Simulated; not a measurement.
# CaZn: a listed cell, distorted in several ways

Aim: see how energy, forces, stress and gap of CaZn answer to moves of single atoms, further strains and shifts, distortions that keep the symmetry, other functionals. Nothing is relaxed unless a step says so.

Program: an electronic-structure code. Level of theory: DFT PBEsol, scalar-relativistic, plane waves, PAW. These are calculated values, not measurements.

## 1. Starting point

The structure is hexagonal, space group P-6m2 (No. 187). The conventional cell has a = 3.918 Å, b = 3.918 Å, c = 4.331 Å, α = 90.00°, β = 90.00°, γ = 120.00°. Around Ca (site symmetry -6m2) lie 6 Zn at 3.13 Å. Zn (site symmetry -6m2) has 6 Ca at 3.13 Å as nearest neighbours.

Structure file:

```
CELL_PARAMETERS angstrom
3.91817 0.00000 0.00000
-1.95909 3.39323 0.00000
0.00000 0.00000 4.33063
ATOMIC_POSITIONS crystal
Ca 0.00000 0.00000 0.00000
Zn 0.66667 0.33333 0.50000
```

The structure comes from the Materials Project (structure only).

## 2. A distortion that keeps the symmetry

Against the listed cell: strain xx, yy, zz, yz, xz, xy = -2.9, -2.9, +0.1, +0.0, +0.0, +0.0 %.

File input.yaml:

```yaml
crystal:
  lattice:
    - [3.8049742736, 0.0, 0.0]
    - [-1.9024871368, 3.2952043817, 0.0]
    - [0.0, 0.0, 4.3354349971]
  atoms:
    - { symbol: Ca, position: [0.0, 0.0, 0.0] }
    - { symbol: Zn, position: [0.66666667, 0.33333333, 0.5] }
basis:
  ecutwfc: 420
kpoints:
  mp_grid: { grid: [12, 12, 10] }
hamiltonian:
  xc: pbesol
scf:
  occupations: { method: gaussian, width: 0.1 }
output:
  forces: true
  stress: true
  eigenvalues: true
  populations: true
```

What it wrote, cut to the lines that bear on the results:

```text
Warning: RAYON_NUM_THREADS=1 ignored (pool sized by the plan → 1); use --threads N
[...]
Pseudopotentials: kind: paw
Pseudopotential: Ca, paw, valence charge 10, recommended cutoff 420 eV (normal), Ca.paw
Pseudopotential: Zn, paw, valence charge 12, recommended cutoff 420 eV (normal), Zn.paw
Functional definition: PBEsol
[...]
Crystal: 2 atoms, lattice volume = 54.358 Å³
Basis set: ecut = 420 eV, 1095 PW (Γ), exchange–correlation on 54×54×60 points (8 copies of the dense FFT grid, shifted against one another)
Bands: 15, of which v1, the nominal top of the filled ones, is band 11 counted from 1 (10 counted from 0)
Symmetry: 12 space group operations
Space group: P-6m2 (ITA 187), of the structure as read, at distance tolerance 3.8e-5 Å
k-points: 114 of 1440 (time reversal used)
[...]
SCF iter   1: F=—  HF=-5074.619749 eV  |F-HF|=—  |Δ(HF+E_count)|=         —  Δρ=2.88e-3  dr2=3.94e-3  ethr=1.77e-3  ⟨swp⟩=6.1  Hψ=10032  notcnv=0
[...]
SCF iter   6: F=-5074.618529 eV  HF=-5074.618529 eV  |F-HF|=3.41e-8  |Δ(HF+E_count)|=   1.03e-6  Δρ=8.81e-6  dr2=6.16e-8  ethr=4.55e-10  ⟨swp⟩=3.3  Hψ=7261  notcnv=0
[...]
SCF converged after 6 iterations
Free energy (F): -5074.618529 eV
[...]
E sigma→0 (E₀):  -5074.616047 eV
Entropy (-TS):   -0.004964 eV (-2.482 meV/atom)
Fermi energy:    6.548785 eV
[...]
--- Forces (eV/Å), atoms counted from 1 ---
  atom   1  Ca    -0.00000000    -0.00000000     0.00000000
  atom   2  Zn     0.00000000    -0.00000000     0.00000000
[...]
--- Stress (GPa, compression-positive) ---
       -0.123557       0.000000       0.000000
        0.000000      -0.123557       0.000000
        0.000000       0.000000      -1.069950
  P = ⅓ Tr σ = -0.4390 GPa (-4.390 kbar)
--- Band table (eV; the first three rows and the last of 114) ---
  k-point 0: bands = ["-34.5973", "-15.7068", "-15.6215", "-15.6215", "-0.5726", "-0.4899", "-0.4899", "-0.4788", "-0.4788", "0.3224", "7.3228", "8.4551", "8.9690", "8.9690", "10.6878"]
[...]
--- Löwdin populations: 2 sites ---
  site symbol       q [e]
     0     Ca      9.3134
     1     Zn     11.6815
  spilling = 0.045689 (of n_electrons = 22.000000)
```

It took 5.1 s on 1 thread of an x86-64 CPU, shared host; peak memory 0.44 GiB.

By site:

```tsv
atom	Löwdin electrons
Ca1	9.31
Zn2	11.68
```

The Löwdin counts miss 1.01 of the 22 electrons, which the atomic orbitals do not span, so they are no charges.

## 3. A distortion that keeps the symmetry

What differs from the listed cell: strain xx, yy, zz, yz, xz, xy = +0.9, +0.9, -2.1, +0.0, +0.0, +0.0 %.

input.yaml: that of step 2 with these lines changed.

```diff
@@ -2,5 +2,5 @@
   lattice:
-    - [3.8049742736, 0.0, 0.0]
-    - [-1.9024871368, 3.2952043817, 0.0]
-    - [0.0, 0.0, 4.3354349971]
+    - [3.9542957403, 0.0, 0.0]
+    - [-1.9771478702, 3.4245205652, 0.0]
+    - [0.0, 0.0, 4.2406375502]
   atoms:
@@ -20,2 +20 @@
   eigenvalues: true
-  populations: true
```

What it wrote, cut to the lines that bear on the results:

```text
Warning: RAYON_NUM_THREADS=1 ignored (pool sized by the plan → 1); use --threads N
[...]
[... 4 set-up lines as earlier in the session ...]
[...]
Crystal: 2 atoms, lattice volume = 57.425 Å³
Basis set: ecut = 420 eV, 1131 PW (Γ), exchange–correlation on 54×54×60 points (8 copies of the dense FFT grid, shifted against one another)
Bands: 15, of which v1, the nominal top of the filled ones, is band 11 counted from 1 (10 counted from 0)
[... 1 set-up line as earlier in the session ...]
Space group: P-6m2 (ITA 187), of the structure as read, at distance tolerance 3.9e-5 Å
k-points: 114 of 1440 (time reversal used)
[...]
SCF iter   1: F=—  HF=-5074.605190 eV  |F-HF|=—  |Δ(HF+E_count)|=         —  Δρ=2.65e-3  dr2=3.16e-3  ethr=1.77e-3  ⟨swp⟩=6.1  Hψ=10010  notcnv=0
[...]
SCF iter   6: F=-5074.604311 eV  HF=-5074.604311 eV  |F-HF|=8.04e-9  |Δ(HF+E_count)|=   7.91e-7  Δρ=5.72e-6  dr2=2.14e-8  ethr=4.55e-10  ⟨swp⟩=3.3  Hψ=7241  notcnv=0
[...]
SCF converged after 6 iterations
Free energy (F): -5074.604311 eV
[...]
E sigma→0 (E₀):  -5074.600776 eV
Entropy (-TS):   -0.007070 eV (-3.535 meV/atom)
Fermi energy:    6.056669 eV
[...]
--- Forces (eV/Å), atoms counted from 1 ---
  atom   1  Ca     0.00000000    -0.00000000     0.00000000
  atom   2  Zn     0.00000000    -0.00000000     0.00000000
[...]
--- Stress (GPa, compression-positive) ---
       -1.579666       0.000000       0.000000
        0.000000      -1.579666       0.000000
        0.000000       0.000000      -1.760919
  P = ⅓ Tr σ = -1.6401 GPa (-16.401 kbar)
--- Band table (eV; the first three rows and the last of 114) ---
  k-point 0: bands = ["-35.2229", "-16.3139", "-16.2615", "-16.2615", "-1.0420", "-0.9761", "-0.9761", "-0.9664", "-0.9664", "0.0085", "7.0677", "8.2577", "8.2577", "8.4178", "10.0235"]
[...]
```

It took 4 s on 1 thread of an x86-64 CPU, shared host; peak memory 0.46 GiB.

## 4. A single atom displaced

Against the listed cell: atom 1 (Ca) moved by 0.15 Å.

File input.yaml:

```yaml
crystal:
  lattice:
    - [3.918170211, 0.0, 0.0]
    - [-1.9590851055, 3.3932349391, 0.0]
    - [0.0, 0.0, 4.330628]
  atoms:
    - { symbol: Ca, position: [0.0, 0.0, 0.0346370088] }
    - { symbol: Zn, position: [0.66666667, 0.33333333, 0.5] }
basis:
  ecutwfc: 420
kpoints:
  mp_grid: { grid: [12, 12, 8] }
hamiltonian:
  xc: pbesol
scf:
  occupations: { method: gaussian, width: 0.1 }
output:
  forces: true
  stress: true
  eigenvalues: true
  populations: true
```

What it wrote:

```text
Warning: RAYON_NUM_THREADS=1 ignored (pool sized by the plan → 1); use --threads N
Engine: dft, x86_64-unknown-linux-gnu
[... 4 set-up lines as earlier in the session ...]
  exchange = pbesol_x
  correlation = pbesol_c
Crystal: 2 atoms, lattice volume = 57.577 Å³
Basis set: ecut = 420 eV, 1143 PW (Γ), exchange–correlation on 54×54×60 points (8 copies of the dense FFT grid, shifted against one another)
Bands: 15, of which v1, the nominal top of the filled ones, is band 11 counted from 1 (10 counted from 0)
Symmetry: 6 space group operations
Space group: P3m1 (ITA 156), of the structure as read, at distance tolerance 3.9e-5 Å
k-points: 131 of 1152 (time reversal used)
Non-local potential: Ca, projectors of the file, l = 0: 3, l = 1: 2, l = 2: 2
Non-local potential: Zn, projectors of the file, l = 0: 2, l = 1: 2, l = 2: 3, l = 3: 1
PAW form: soft (Blöchl's): semilocal exchange-correlation on the pseudo side does not see the compensation charge
PAW frozen core: Ca, regenerated for the run's functional, and the local potential with it (the file was generated under x = pbe(κ = 0.804, μ = 0.2195149727645171), c = pbe(β = 0.06672455060314922))
PAW frozen core: Zn, regenerated for the run's functional, and the local potential with it (the file was generated under x = pbe(κ = 0.804, μ = 0.2195149727645171), c = pbe(β = 0.06672455060314922))
PAW one-centre angular grid: Ca, 110 points (default); XC on 64 Gauss nodes
PAW one-centre angular grid: Zn, 590 points (default); XC on 64 Gauss nodes
Initial density: superposition of atomic densities (neutral atoms: chi_scale 0, normalization atom), corrected by the library's trained network
Initial wavefunctions: pseudopotential atomic-orbital guess
Functional: x = pbesol(κ = 0.804, μ = 0.12345679012345678), c = pbesol(β = 0.046)
SCF iter   1: F=—  HF=-5074.575987 eV  |F-HF|=—  |Δ(HF+E_count)|=         —  Δρ=2.72e-3  dr2=3.55e-3  ethr=1.77e-3  ⟨swp⟩=6.1  Hψ=11613  notcnv=0
preconditioner: auto → none  [metal: Δε(μ)=0.001 eV  Ē_g=7.858 eV  σ=0.100 eV  W_gap=0.01  n_scr=8 (ndim 8)  ℏωp=18.3 eV  f_vac=0.000  D(μ)=1.47/eV (n_scr^D=8)  sad-step TF]
SCF iter   2: F=—  HF=-5074.575159 eV  |F-HF|=—  |Δ(HF+E_count)|=   8.27e-4  Δρ=1.15e-3  dr2=6.97e-4  ethr=1.61e-5  ⟨swp⟩=2.1  Hψ=3893  notcnv=0
SCF iter   3: F=—  HF=-5074.574960 eV  |F-HF|=—  |Δ(HF+E_count)|=   1.99e-4  Δρ=5.72e-4  dr2=1.71e-4  ethr=3.17e-6  ⟨swp⟩=2.0  Hψ=3406  notcnv=0
SCF iter   4: F=—  HF=-5074.574924 eV  |F-HF|=—  |Δ(HF+E_count)|=   3.62e-5  Δρ=2.07e-4  dr2=1.21e-5  ethr=7.75e-7  ⟨swp⟩=2.0  Hψ=2879  notcnv=0
SCF iter   5: F=—  HF=-5074.574924 eV  |F-HF|=—  |Δ(HF+E_count)|=   2.54e-7  Δρ=6.69e-5  dr2=1.04e-6  ethr=5.48e-8  ⟨swp⟩=2.0  Hψ=2851  notcnv=0
SCF iter   6: F=—  HF=-5074.574925 eV  |F-HF|=—  |Δ(HF+E_count)|=   9.71e-7  Δρ=1.32e-5  dr2=2.01e-7  ethr=4.73e-9  ⟨swp⟩=2.0  Hψ=2878  notcnv=0
SCF iter   7: F=-5074.574925 eV  HF=-5074.574925 eV  |F-HF|=3.00e-9  |Δ(HF+E_count)|=   5.52e-8  Δρ=2.58e-6  dr2=4.20e-9  ethr=4.55e-10  ⟨swp⟩=4.3  Hψ=6860  notcnv=0
SCF 1 converged in 7 iterations: F = -5074.574925 eV  dr2 = 4.20e-9
SCF converged after 7 iterations
Free energy (F): -5074.574925 eV
Harris-Foulkes:  -5074.574925 eV  (|F-HF|=3.00e-9)
Internal energy: -5074.567648 eV  (E = F + TS)
E sigma→0 (E₀):  -5074.571287 eV
Entropy (-TS):   -0.007277 eV (-3.639 meV/atom)
Fermi energy:    6.032670 eV
--- Per-component energies (eV) ---
  E_band       = -163.952719
  E_kinetic    = 406.645915
  E_local      = -2705.823394  (includes V_loc(G=0)·N_el)
  E_nonlocal   = 676.095232
  E_hartree    = 1067.365682
  E_xc         = -270.039971
  E_vxc        = -220.682953  (∫ρ·V_xc dr)
  E_paw        = -2623.986639  (= ΣΔE_a)
  E_vpaw       = -454.916673  (= ΣTr[D̂ρ^β])
  E_aug_tail   = -0.000364  (compensation charges beyond the density's cutoff)
  E_ewald      = -1625.740259
  E_core_change = 0.916149  (= ΣΔE_core)
  E_smearing   = -0.007277  (= −TS)
  E_closure    = 0.000000  (closes the sum)
  Σ components = -5074.574925   (vs F -5074.574925, Δ=0.00e0)
--- Forces (eV/Å), atoms counted from 1 ---
  atom   1  Ca    -0.00000000     0.00000000    -0.37285156
  atom   2  Zn     0.00000000    -0.00000000     0.37290935
  max |Σ_I F_I| component: 5.78e-5 eV/Å
--- Stress (GPa, compression-positive) ---
       -1.284849       0.000000      -0.000000
        0.000000      -1.284849       0.000000
       -0.000000       0.000000      -2.134313
  P = ⅓ Tr σ = -1.5680 GPa (-15.680 kbar)
--- Band table (eV; the first three rows and the last of 131) ---
  k-point 0: bands = ["-35.2518", "-16.3479", "-16.2855", "-16.2855", "-1.0511", "-0.9893", "-0.9893", "-0.9746", "-0.9746", "-0.0003", "6.8819", "8.1883", "8.3044", "8.3044", "9.9931"]
  k-point 1: bands = ["-35.2516", "-16.3529", "-16.2852", "-16.2852", "-1.0424", "-0.9920", "-0.9920", "-0.9749", "-0.9749", "0.1303", "6.1602", "8.3661", "8.3661", "8.5883", "9.8677"]
  k-point 2: bands = ["-35.2512", "-16.3651", "-16.2845", "-16.2845", "-1.0229", "-0.9966", "-0.9966", "-0.9776", "-0.9776", "0.5079", "4.9473", "8.5315", "8.5315", "9.1009", "9.5988"]
  k-point 130: bands = ["-35.2399", "-16.3637", "-16.3601", "-16.3588", "-1.0263", "-1.0145", "-0.9598", "-0.9550", "-0.9306", "3.3648", "5.6130", "5.8230", "6.8176", "7.5326", "10.2008"]
--- Löwdin populations: 2 sites ---
  site symbol       q [e]
     0     Ca      9.3083
     1     Zn     11.6827
  spilling = 0.045863 (of n_electrons = 22.000000)
```

It took 6.5 s on 1 thread of an x86-64 CPU, shared host; peak memory 0.47 GiB.

Site by site:

```tsv
atom	Löwdin electrons
Ca1	9.31
Zn2	11.68
```

The Löwdin counts miss 1.01 of the 22 electrons, which the atomic orbitals do not span, so they are no charges.

Sizes of the forces (eV/Å): Ca1 0.37, Zn2 0.37.

## 5. Another functional, on a distorted cell: r2SCAN

What differs from the listed cell: strain xx, yy, zz, yz, xz, xy = +4.0, +4.0, +4.0, +0.0, +0.0, +0.0 %.

File input.yaml:

```yaml
crystal:
  lattice:
    - [4.0761116522, 0.0, 0.0]
    - [-2.0380558261, 3.5300162395, 0.0]
    - [0.0, 0.0, 4.5051956147]
  atoms:
    - { symbol: Ca, position: [0.0, 0.0, 0.0] }
    - { symbol: Zn, position: [0.66666667, 0.33333333, 0.5] }
basis:
  ecutwfc: 500
kpoints:
  mp_grid: { grid: [12, 12, 10] }
hamiltonian:
  xc: r2scan
scf:
  occupations: { method: gaussian, width: 0.1 }
output:
  forces: true
  stress: true
  eigenvalues: true
```

What it wrote, cut to the lines that bear on the results:

```text
Warning: RAYON_NUM_THREADS=1 ignored (pool sized by the plan → 1); use --threads N
[...]
[... 1 set-up line as earlier in the session ...]
Pseudopotential: Ca, paw, valence charge 10, recommended cutoff 500 eV (meta_gga), Ca.paw
Pseudopotential: Zn, paw, valence charge 12, recommended cutoff 500 eV (meta_gga), Zn.paw
Functional definition: r2SCAN
[...]
Crystal: 2 atoms, lattice volume = 64.824 Å³
Basis set: ecut = 500 eV, 1631 PW (Γ), exchange–correlation on 120×120×144 points (64 copies of the dense FFT grid, shifted against one another)
Bands: 15, of which v1, the nominal top of the filled ones, is band 11 counted from 1 (10 counted from 0)
[... 1 set-up line as earlier in the session ...]
Space group: P-6m2 (ITA 187), of the structure as read, at distance tolerance 4.0e-5 Å
k-points: 114 of 1440 (time reversal used)
[...]
SCF iter   1: F=—  HF=-5147.243986 eV  |F-HF|=—  |Δ(HF+E_count)|=         —  Δρ=1.15e-2  dr2=5.99e-2  dr2_τ=1.55e-3  ethr=1.77e-3  ⟨swp⟩=6.1  Hψ=10043  notcnv=0
[...]
SCF iter   9: F=-5147.251439 eV  HF=-5147.251439 eV  |F-HF|=5.32e-8  |Δ(HF+E_count)|=   5.35e-7  Δρ=5.89e-6  dr2=5.89e-8  dr2_τ=1.79e-10  ethr=4.55e-10  ⟨swp⟩=6.8  Hψ=8903  notcnv=0
[...]
SCF converged after 9 iterations
Free energy (F): -5147.251439 eV
[...]
E sigma→0 (E₀):  -5147.248809 eV
Entropy (-TS):   -0.005260 eV (-2.630 meV/atom)
Fermi energy:    5.186417 eV
[...]
--- Forces (eV/Å), atoms counted from 1 ---
  atom   1  Ca    -0.00000000     0.00000000     0.00000000
  atom   2  Zn    -0.00000000     0.00000000    -0.00000000
[...]
--- Stress (GPa, compression-positive) ---
       -2.827845       0.000000       0.000000
        0.000000      -2.827845       0.000000
        0.000000       0.000000      -4.127122
  P = ⅓ Tr σ = -3.2609 GPa (-32.609 kbar)
--- Band table (eV; the first three rows and the last of 114) ---
  k-point 0: bands = ["-38.4432", "-18.5440", "-18.5085", "-18.5085", "-2.0773", "-2.0369", "-2.0369", "-2.0185", "-2.0185", "-0.8321", "6.2640", "7.0870", "7.5848", "7.5848", "9.1826"]
[...]
```

Run time: 14 s. Hardware: 1 thread of an x86-64 CPU, shared host; peak memory 0.61 GiB.

## 6. A distortion that keeps the symmetry

Against the listed cell: strain xx, yy, zz, yz, xz, xy = -1.0, -1.0, -2.5, +0.0, +0.0, +0.0 %.

File input.yaml:

```yaml
crystal:
  lattice:
    - [3.8775387859, 0.0, 0.0]
    - [-1.938769393, 3.3580470928, 0.0]
    - [0.0, 0.0, 4.2207599676]
  atoms:
    - { symbol: Ca, position: [0.0, 0.0, 0.0] }
    - { symbol: Zn, position: [0.66666667, 0.33333333, 0.5] }
basis:
  ecutwfc: 420
kpoints:
  mp_grid: { grid: [12, 12, 10] }
hamiltonian:
  xc: pbesol
scf:
  occupations: { method: gaussian, width: 0.1 }
output:
  forces: true
  stress: true
  eigenvalues: true
  populations: true
```

What it wrote:

```text
Warning: RAYON_NUM_THREADS=1 ignored (pool sized by the plan → 1); use --threads N
[... 7 set-up lines as earlier in the session ...]
Crystal: 2 atoms, lattice volume = 54.958 Å³
Basis set: ecut = 420 eV, 1083 PW (Γ), exchange–correlation on 54×54×60 points (8 copies of the dense FFT grid, shifted against one another)
Bands: 15, of which v1, the nominal top of the filled ones, is band 11 counted from 1 (10 counted from 0)
[... 2 set-up lines as earlier in the session ...]
k-points: 114 of 1440 (time reversal used)
[... 10 set-up lines as earlier in the session ...]
SCF iter   1: F=—  HF=-5074.622319 eV  |F-HF|=—  |Δ(HF+E_count)|=         —  Δρ=2.79e-3  dr2=3.38e-3  ethr=1.77e-3  ⟨swp⟩=6.1  Hψ=10091  notcnv=0
preconditioner: auto → none  [metal: Δε(μ)=0.030 eV  Ē_g=12.909 eV  σ=0.100 eV  W_gap=0.17  n_scr=8 (ndim 8)  ℏωp=22.4 eV  f_vac=0.000  D(μ)=1.27/eV (n_scr^D=8)  sad-step TF]
SCF iter   2: F=—  HF=-5074.621478 eV  |F-HF|=—  |Δ(HF+E_count)|=   8.41e-4  Δρ=1.14e-3  dr2=5.67e-4  ethr=1.54e-5  ⟨swp⟩=2.1  Hψ=3428  notcnv=0
SCF iter   3: F=—  HF=-5074.621275 eV  |F-HF|=—  |Δ(HF+E_count)|=   2.03e-4  Δρ=5.34e-4  dr2=1.41e-4  ethr=2.58e-6  ⟨swp⟩=2.0  Hψ=2960  notcnv=0
SCF iter   4: F=—  HF=-5074.621252 eV  |F-HF|=—  |Δ(HF+E_count)|=   2.27e-5  Δρ=2.07e-4  dr2=1.17e-5  ethr=6.39e-7  ⟨swp⟩=2.0  Hψ=2502  notcnv=0
SCF iter   5: F=—  HF=-5074.621253 eV  |F-HF|=—  |Δ(HF+E_count)|=   7.60e-7  Δρ=6.79e-5  dr2=1.02e-6  ethr=5.34e-8  ⟨swp⟩=2.0  Hψ=2457  notcnv=0
SCF iter   6: F=-5074.621254 eV  HF=-5074.621254 eV  |F-HF|=1.83e-8  |Δ(HF+E_count)|=   9.16e-7  Δρ=7.49e-6  dr2=4.18e-8  ethr=4.55e-10  ⟨swp⟩=3.4  Hψ=7262  notcnv=0
SCF 1 converged in 6 iterations: F = -5074.621254 eV  dr2 = 4.18e-8
SCF converged after 6 iterations
Free energy (F): -5074.621254 eV
Harris-Foulkes:  -5074.621254 eV  (|F-HF|=1.83e-8)
Internal energy: -5074.614943 eV  (E = F + TS)
E sigma→0 (E₀):  -5074.618098 eV
Entropy (-TS):   -0.006310 eV (-3.155 meV/atom)
Fermi energy:    6.446169 eV
--- Per-component energies (eV) ---
  E_band       = -154.673328
  E_kinetic    = 407.437734
  E_local      = -2661.678273  (includes V_loc(G=0)·N_el)
  E_nonlocal   = 675.875947
  E_hartree    = 1049.712104
  E_xc         = -270.503836
  E_vxc        = -221.299319  (∫ρ·V_xc dr)
  E_paw        = -2623.716151  (= ΣΔE_a)
  E_vpaw       = -454.428780  (= ΣTr[D̂ρ^β])
  E_aug_tail   = -0.000353  (compensation charges beyond the density's cutoff)
  E_ewald      = -1652.658264
  E_core_change = 0.916149  (= ΣΔE_core)
  E_smearing   = -0.006310  (= −TS)
  E_closure    = -0.000000  (closes the sum)
  Σ components = -5074.621254   (vs F -5074.621254, Δ=0.00e0)
--- Forces (eV/Å), atoms counted from 1 ---
  atom   1  Ca     0.00000000    -0.00000000     0.00000000
  atom   2  Zn     0.00000000    -0.00000000     0.00000000
  max |Σ_I F_I| component: 5.44e-17 eV/Å
--- Stress (GPa, compression-positive) ---
       -0.553788      -0.000000       0.000000
       -0.000000      -0.553788       0.000000
        0.000000       0.000000      -0.619192
  P = ⅓ Tr σ = -0.5756 GPa (-5.756 kbar)
--- Band table (eV; the first three rows and the last of 114) ---
  k-point 0: bands = ["-34.7197", "-15.8225", "-15.7553", "-15.7553", "-0.6990", "-0.6221", "-0.6221", "-0.6117", "-0.6117", "0.2538", "7.4022", "8.7281", "8.7281", "8.7577", "10.5396"]
  k-point 1: bands = ["-34.7195", "-15.8270", "-15.7550", "-15.7550", "-0.6921", "-0.6252", "-0.6252", "-0.6110", "-0.6110", "0.3439", "6.8993", "8.7729", "8.7729", "9.0313", "10.4439"]
  k-point 2: bands = ["-34.7190", "-15.8387", "-15.7543", "-15.7543", "-0.6751", "-0.6307", "-0.6307", "-0.6121", "-0.6121", "0.6091", "5.9373", "8.8987", "8.8987", "9.4520", "10.2186"]
  k-point 113: bands = ["-34.7053", "-15.8430", "-15.8414", "-15.8389", "-0.6674", "-0.6528", "-0.5920", "-0.5873", "-0.5600", "3.7454", "5.9299", "6.2015", "7.2585", "8.0120", "10.8222"]
--- Löwdin populations: 2 sites ---
  site symbol       q [e]
     0     Ca      9.3037
     1     Zn     11.6794
  spilling = 0.046222 (of n_electrons = 22.000000)
```

Run time: 4.9 s. Hardware: 1 thread of an x86-64 CPU, shared host; peak memory 0.44 GiB.

Per atom:

```tsv
atom	Löwdin electrons
Ca1	9.30
Zn2	11.68
```

The Löwdin counts miss 1.02 of the 22 electrons, which the atomic orbitals do not span, so they are no charges.

(Continued in part 2 of 2.)
